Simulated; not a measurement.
# GeH₆NSi radical: single points with varied inputs

How do the results and run time of GeH₆NSi radical respond when the settings are drawn wide?

Method: the settings change from run to run; program: unnamed code, Gaussian basis.

## (1) The relaxed structure

The geometry comes from an earlier relaxation with PBE0-D4 in a triple-zeta def2 set; it is a stationary point, not always the lowest conformer.

SMILES `[SiH3][N][GeH3]`, 9 atoms, charge 0, spin multiplicity 2.

Atoms are counted from 1 here; the program's logs count them from 0.

Bond lengths: Si1–N2 1.731 Å, Si1–H4 1.492 Å, Si1–H5 1.486 Å, Si1–H6 1.491 Å, N2–Ge3 1.846 Å, Ge3–H7 1.538 Å, Ge3–H8 1.543 Å, Ge3–H9 1.536 Å. Angles: N2–Si1–H4 115.3°, N2–Si1–H5 109.2°, N2–Si1–H6 105.4°, H4–Si1–H5 108.9°, H4–Si1–H6 108.5°, H5–Si1–H6 109.5°, Si1–N2–Ge3 127.0°, N2–Ge3–H7 105.4°, N2–Ge3–H8 113.4°, N2–Ge3–H9 107.0°, H7–Ge3–H8 110.0°, H7–Ge3–H9 110.4°, H8–Ge3–H9 110.4°.

## (2) PBEsol/aug-cc-pVTZ

Input file in.yaml:

```yaml
crystal:
  periodic: [false, false, false]
  atoms:
    - {symbol: Si, position_ang: [-0.680208, 1.066915, -0.955276]}
    - {symbol: N, position_ang: [0.530320, 0.621469, 0.199470]}
    - {symbol: Ge, position_ang: [0.768251, -1.036351, 0.976156]}
    - {symbol: H, position_ang: [-1.318309, -0.070398, -1.681049]}
    - {symbol: H, position_ang: [-0.086888, 1.998435, -1.949356]}
    - {symbol: H, position_ang: [-1.731158, 1.778781, -0.172441]}
    - {symbol: H, position_ang: [2.099761, -1.563421, 0.416098]}
    - {symbol: H, position_ang: [-0.368312, -2.029681, 0.657866]}
    - {symbol: H, position_ang: [0.875042, -0.811948, 2.491430]}
basis:
  gaussian: {orbitals: aug-cc-pVTZ}
magnetization: {spin_polarized: true, initial_magnetization: 1}
hamiltonian: {xc: {name: PBEsol}}
output: {forces: true}
```

Run with:

```sh
dft run in.yaml --threads 4 --pin off --events-out ev --progress --plain --max-ram 10444MiB
```

Standard output (excerpt; [...] marks lines left out):

```text
Functional definition: PBEsol
  name "PBEsol"
  cite "Perdew et al., Phys. Rev. Lett. 100, 136406 (2008) doi:10.1103/PhysRevLett.100.136406"
  cite "Perdew, Burke & Ernzerhof, Phys. Rev. Lett. 77, 3865 (1996) doi:10.1103/PhysRevLett.77.3865"
  parent pbesol
[...]
1358 factors; their error is unknown
[...]
mean field -65907.21486761 eV, -2422.0454728700 hartree, gradient 3.6e-5 eV, S^2 0.753759; 3 other end points of the search recorded, 0 dependent functions left out
[...]
reference -65907.21494590 eV, -2422.0454757471 hartree; 30, 29 occupied and 263, 264 virtual orbitals, 1358 factors
Total energy: -65907.21494590 eV, -2422.0454757471 hartree
Atom 0 at    -0.680208     1.066915    -0.955276 Å, force     0.195456    -0.266501     0.051949 eV/Å
Atom 1 at     0.530320     0.621469     0.199470 Å, force     0.177074    -0.044375     0.194224 eV/Å
Atom 2 at     0.768251    -1.036351     0.976156 Å, force    -0.181931     0.227361    -0.158500 eV/Å
Atom 3 at    -1.318309    -0.070398    -1.681049 Å, force    -0.172446    -0.185459    -0.141900 eV/Å
Atom 4 at    -0.086888     1.998435    -1.949356 Å, force     0.093140     0.218840    -0.164946 eV/Å
Atom 5 at    -1.731158     1.778781    -0.172441 Å, force    -0.214637     0.174112     0.152194 eV/Å
Atom 6 at     2.099761    -1.563421     0.416098 Å, force     0.127044    -0.038423    -0.025615 eV/Å
Atom 7 at    -0.368312    -2.029681     0.657866 Å, force    -0.070208    -0.103580    -0.022388 eV/Å
Atom 8 at     0.875042    -0.811948     2.491430 Å, force     0.046508     0.018025     0.114983 eV/Å
Dipole moment:    -0.070256    -0.186488     0.009837 e Å
```

Wall time 9 s (4 threads of Intel Xeon Platinum 8175M at 2.50GHz, shared host); peak memory 0.55 GiB.

Largest force 0.335 eV/Å, dipole 0.96 D, ⟨S²⟩ 0.754.

## (3) LC-wPBE/def2-TZVP

Set apart from the defaults: atoms shaken by 0.08 Å.

Input file in.yaml:

```yaml
crystal:
  periodic: [false, false, false]
  atoms:
    - {symbol: Si, position_ang: [-0.798966, 1.117325, -1.014187]}
    - {symbol: N, position_ang: [0.401083, 0.590364, 0.098765]}
    - {symbol: Ge, position_ang: [0.903088, -0.895070, 0.917346]}
    - {symbol: H, position_ang: [-1.198022, -0.066913, -1.681044]}
    - {symbol: H, position_ang: [-0.012622, 2.018349, -1.962837]}
    - {symbol: H, position_ang: [-1.688768, 1.776718, -0.290002]}
    - {symbol: H, position_ang: [2.113870, -1.517172, 0.416671]}
    - {symbol: H, position_ang: [-0.575622, -2.024004, 0.788487]}
    - {symbol: H, position_ang: [0.903266, -0.867376, 2.503258]}
basis:
  gaussian: {orbitals: def2-TZVP}
magnetization: {spin_polarized: true, initial_magnetization: 1}
hamiltonian: {xc: {name: LC-wPBE}}
output: {forces: true}
```

Launched as before.

Standard output (excerpt; [...] marks lines left out):

```text
Functional definition: LC-wPBE
  name "LC-wPBE"
  cite "Vydrov & Scuseria, J. Chem. Phys. 125, 234109 (2006) doi:10.1063/1.2409292"
  cite "Heyd & Scuseria, J. Chem. Phys. 120, 7274 (2004) doi:10.1063/1.1668634"
  cite "Ernzerhof & Perdew, J. Chem. Phys. 109, 3313 (1998) doi:10.1063/1.476928"
  cite "Perdew, Burke & Ernzerhof, Phys. Rev. Lett. 77, 3865 (1996) doi:10.1103/PhysRevLett.77.3865"
  parent pbe
[...]
1029 factors; their error is unknown
361 factors; integrals over basis functions are off by at most 1.9e-5 eV
[...]
mean field -65970.66816744 eV, -2424.3773386285 hartree, gradient 1.4e-6 eV, S^2 0.754511; 2 other end points of the search recorded, 0 dependent functions left out
[...]
reference -65970.66816745 eV, -2424.3773386288 hartree; 30, 29 occupied and 122, 123 virtual orbitals, 1029 factors
Total energy: -65970.66816745 eV, -2424.3773386288 hartree
Atom 0 at    -0.798966     1.117325    -1.014187 Å, force     4.345124    -0.986058    -1.998903 eV/Å
Atom 1 at     0.401083     0.590364     0.098765 Å, force     0.495422     1.287854     0.296241 eV/Å
Atom 2 at     0.903088    -0.895070     0.917346 Å, force    -4.032744    -2.588576     2.050985 eV/Å
Atom 3 at    -1.198022    -0.066913    -1.681044 Å, force    -1.023616    -0.879009    -0.932206 eV/Å
Atom 4 at    -0.012622     2.018349    -1.962837 Å, force    -0.655808    -0.305616     0.308326 eV/Å
Atom 5 at    -1.688768     1.776718    -0.290002 Å, force    -2.991882     1.988840     2.028834 eV/Å
Atom 6 at     2.113870    -1.517172     0.416671 Å, force     1.225146    -0.463352    -0.723465 eV/Å
Atom 7 at    -0.575622    -2.024004     0.788487 Å, force     2.350945     1.435798    -0.072182 eV/Å
Atom 8 at     0.903266    -0.867376     2.503258 Å, force     0.287412     0.510119    -0.957629 eV/Å
Dipole moment:     0.029809     0.083144    -0.090593 e Å
```

Wall time 8 s (4 threads of Intel Xeon Platinum 8175M at 2.50GHz, shared host); peak memory 0.5 GiB.

Largest force 5.213 eV/Å, dipole 0.61 D, ⟨S²⟩ 0.755.

## (4) SVWN5/cc-pVTZ

Input file in.yaml:

```yaml
crystal:
  periodic: [false, false, false]
  atoms:
    - {symbol: Si, position_ang: [-0.680208, 1.066915, -0.955276]}
    - {symbol: N, position_ang: [0.530320, 0.621469, 0.199470]}
    - {symbol: Ge, position_ang: [0.768251, -1.036351, 0.976156]}
    - {symbol: H, position_ang: [-1.318309, -0.070398, -1.681049]}
    - {symbol: H, position_ang: [-0.086888, 1.998435, -1.949356]}
    - {symbol: H, position_ang: [-1.731158, 1.778781, -0.172441]}
    - {symbol: H, position_ang: [2.099761, -1.563421, 0.416098]}
    - {symbol: H, position_ang: [-0.368312, -2.029681, 0.657866]}
    - {symbol: H, position_ang: [0.875042, -0.811948, 2.491430]}
basis:
  gaussian: {orbitals: cc-pVTZ}
magnetization: {spin_polarized: true, initial_magnetization: 1}
hamiltonian: {xc: {name: SVWN5}}
output: {forces: true}
```

The command is unchanged.

Standard output (excerpt; [...] marks lines left out):

```text
Functional definition: SVWN5
  name "SVWN5"
  cite "Dirac, Proc. Camb. Phil. Soc. 26, 376 (1930) doi:10.1017/S0305004100016108"
  cite "Slater, Phys. Rev. 81, 385 (1951) doi:10.1103/PhysRev.81.385"
  cite "Vosko, Wilk & Nusair, Can. J. Phys. 58, 1200 (1980) doi:10.1139/p80-159"
[...]
1167 factors; their error is unknown
[...]
mean field -65852.99202204 eV, -2420.0528200488 hartree, gradient 2.0e-5 eV, S^2 0.753271; 3 other end points of the search recorded, 0 dependent functions left out
[...]
reference -65852.99206450 eV, -2420.0528216091 hartree; 30, 29 occupied and 161, 162 virtual orbitals, 1167 factors
Total energy: -65852.99206450 eV, -2420.0528216091 hartree
Atom 0 at    -0.680208     1.066915    -0.955276 Å, force     0.479456    -0.409487     0.286202 eV/Å
Atom 1 at     0.530320     0.621469     0.199470 Å, force    -0.049142    -0.287754     0.102535 eV/Å
Atom 2 at     0.768251    -1.036351     0.976156 Å, force    -0.258143     0.536695    -0.311789 eV/Å
Atom 3 at    -1.318309    -0.070398    -1.681049 Å, force    -0.163316    -0.150892    -0.111711 eV/Å
Atom 4 at    -0.086888     1.998435    -1.949356 Å, force     0.072073     0.200958    -0.125438 eV/Å
Atom 5 at    -1.731158     1.778781    -0.172441 Å, force    -0.185766     0.162156     0.134096 eV/Å
Atom 6 at     2.099761    -1.563421     0.416098 Å, force     0.063067    -0.006919     0.007474 eV/Å
Atom 7 at    -0.368312    -2.029681     0.657866 Å, force    -0.009827    -0.054504    -0.013204 eV/Å
Atom 8 at     0.875042    -0.811948     2.491430 Å, force     0.051598     0.009746     0.031835 eV/Å
Dipole moment:    -0.076733    -0.190713     0.008849 e Å
```

Wall time 2.2 s (4 threads of Intel Xeon Platinum 8175M at 2.50GHz, shared host); peak memory 0.28 GiB.

Largest force 0.692 eV/Å, dipole 0.99 D, ⟨S²⟩ 0.753.

## (5) B97/STO-3G

This run has multiplicity 4, finite nuclei, the search for lower states set to full.

in.yaml, as its differences from that of step 4:

```diff
@@ -13,5 +13,6 @@
 basis:
-  gaussian: {orbitals: cc-pVTZ}
-magnetization: {spin_polarized: true, initial_magnetization: 1}
-hamiltonian: {xc: {name: SVWN5}}
+  gaussian: {orbitals: STO-3G, nuclear_model: gaussian}
+magnetization: {spin_polarized: true, initial_magnetization: 3}
+hamiltonian: {xc: {name: B97}}
+scf: {lower_state_search: full}
 output: {forces: true}
```

Launched as before.

Standard output (excerpt; [...] marks lines left out):

```text
Functional definition: B97
  name "B97"
  cite "Becke, J. Chem. Phys. 107, 8554 (1997) doi:10.1063/1.475007"
[...]
      + integral(e_c_pw_opposite_spin*poly(b97_u_opposite, cos0, cos1, cos2))
426 factors; integrals over basis functions are off by at most 3.5e-5 eV
[...]
mean field -65208.54617633 eV, -2396.3698720399 hartree, gradient 8.1e-5 eV, S^2 3.752550; 9 other end points of the search recorded, 0 dependent functions left out
[...]
reference -65208.54619271 eV, -2396.3698726419 hartree; 31, 28 occupied and 7, 10 virtual orbitals, 426 factors
Total energy: -65208.54619271 eV, -2396.3698726419 hartree
Atom 0 at    -0.680208     1.066915    -0.955276 Å, force    -3.400849     3.386978    -3.843964 eV/Å
Atom 1 at     0.530320     0.621469     0.199470 Å, force     1.668371     1.962866     0.433322 eV/Å
Atom 2 at     0.768251    -1.036351     0.976156 Å, force     1.571585    -5.045912     3.390758 eV/Å
Atom 3 at    -1.318309    -0.070398    -1.681049 Å, force     0.458780     0.624856     0.512187 eV/Å
Atom 4 at    -0.086888     1.998435    -1.949356 Å, force    -0.863763    -0.261228     0.018988 eV/Å
Atom 5 at    -1.731158     1.778781    -0.172441 Å, force     0.371547    -0.381254    -0.751369 eV/Å
Atom 6 at     2.099761    -1.563421     0.416098 Å, force    -1.716762     0.113233     1.122103 eV/Å
Atom 7 at    -0.368312    -2.029681     0.657866 Å, force     1.812147     0.804237     0.779500 eV/Å
Atom 8 at     0.875042    -0.811948     2.491430 Å, force     0.098944    -1.203776    -1.661524 eV/Å
Dipole moment:    -0.056019     0.054873    -0.089677 e Å
```

Wall time 8.5 s (4 threads of Intel Xeon Platinum 8175M at 2.50GHz, shared host); peak memory 0.26 GiB.

Largest force 6.279 eV/Å, dipole 0.57 D, ⟨S²⟩ 3.753.

(Continued in part 2 of 2.)
